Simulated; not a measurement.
**Ionisation energy and size from Zn⁴⁺ to Hg⁴⁺**

Aim: how ionisation energy and size change along these elements, and how far this level of theory lands from NIST. Each species and its ion are run in their NIST ground configurations.

The numbers are computed with a radial shooting solver on a logarithmic mesh, Libxc functionals (non-relativistic Kohn-Sham, PBEsol, spin-polarised, spherical densities, point nucleus; open shells are filled with parallel spins first), except any that are marked as measured or tabulated.

## Step 1: The atom as given

- species: Zn⁴⁺, Cd⁴⁺, Hg⁴⁺
- runs: 6, each species and its next ion

## Step 2: Zn⁴⁺, [Ar] 3d8

Settings of this run:

```text
Z 30
configuration [Ar] 3d8
relativity non-relativistic
functional pbe_sol,pbe_sol
spin polarised
nucleus point
```

## Step 3: Zn⁵⁺, [Ar] 3d7

Settings of this run:

```text
Z 30
configuration [Ar] 3d7
relativity non-relativistic
functional pbe_sol,pbe_sol
spin polarised
nucleus point
```

## Step 4: Cd⁴⁺, [Kr] 4d8

Settings of this run:

```text
Z 48
configuration [Kr] 4d8
relativity non-relativistic
functional pbe_sol,pbe_sol
spin polarised
nucleus point
```

## Step 5: Cd⁵⁺, [Kr] 4d7

Settings of this run:

```text
Z 48
configuration [Kr] 4d7
relativity non-relativistic
functional pbe_sol,pbe_sol
spin polarised
nucleus point
```

## Step 6: Hg⁴⁺, [Xe] 4f14 5d8

Settings of this run:

```text
Z 80
configuration [Xe] 4f14 5d8
relativity non-relativistic
functional pbe_sol,pbe_sol
spin polarised
nucleus point
```

## Step 7: Hg⁵⁺, [Xe] 4f14 5d7

Settings of this run:

```text
Z 80
configuration [Xe] 4f14 5d7
relativity non-relativistic
functional pbe_sol,pbe_sol
spin polarised
nucleus point
```

**Question.** What will these runs give? Wanted: for each run, species; configuration; Δ-SCF; NIST; −ε(HOMO); its level; widest level; its <r>.

**Answer**, as computed:

| species | configuration | Δ-SCF (eV) | NIST (eV) | −ε(HOMO) (eV) | its level | widest level | its <r> (bohr) |
| --- | --- | --- | --- | --- | --- | --- | --- |
| Zn⁴⁺ | [Ar] 3d8 | 84.272 | 83 (semi-emp.) | 72.366 | 3d | 3d | 0.775 |
| Cd⁴⁺ | [Kr] 4d8 | 70.854 | 68 (theory) | 62.266 | 4d | 4d | 1.15 |
| Hg⁴⁺ | [Xe] 4f14 5d8 | 65.287 | 61.2 (exp.) | 57.700 | 5d | 5d | 1.32 |

Reference values: NIST Atomic Spectra Database (exp. measured, semi-emp. semi-empirical, theory a theoretical value adopted there). By these runs, which need not match the measured order, Zn⁴⁺ holds its electron most tightly (84.272 eV) and Hg⁴⁺ least (65.287 eV); the widest outer orbital is the 5d of Hg⁴⁺. The Δ-SCF values miss the measured or semi-empirical entries by +4.4 % in the signed mean; the largest miss is +6.7 % (Hg⁴⁺). Relativity is left out here, which matters for elements this heavy. Open shells are spherical and high-spin; term and fine-structure splittings are not resolved.

**Sources of the measured values.**

NIST Atomic Spectra Database reports: ionisation energy of Hg⁴⁺ 61.2 ± 0.2 eV.

Timing: 6 timed runs behind this needed 0.08 to 0.16 s of wall time each (median 0.11 s), on one thread (processor not recorded).
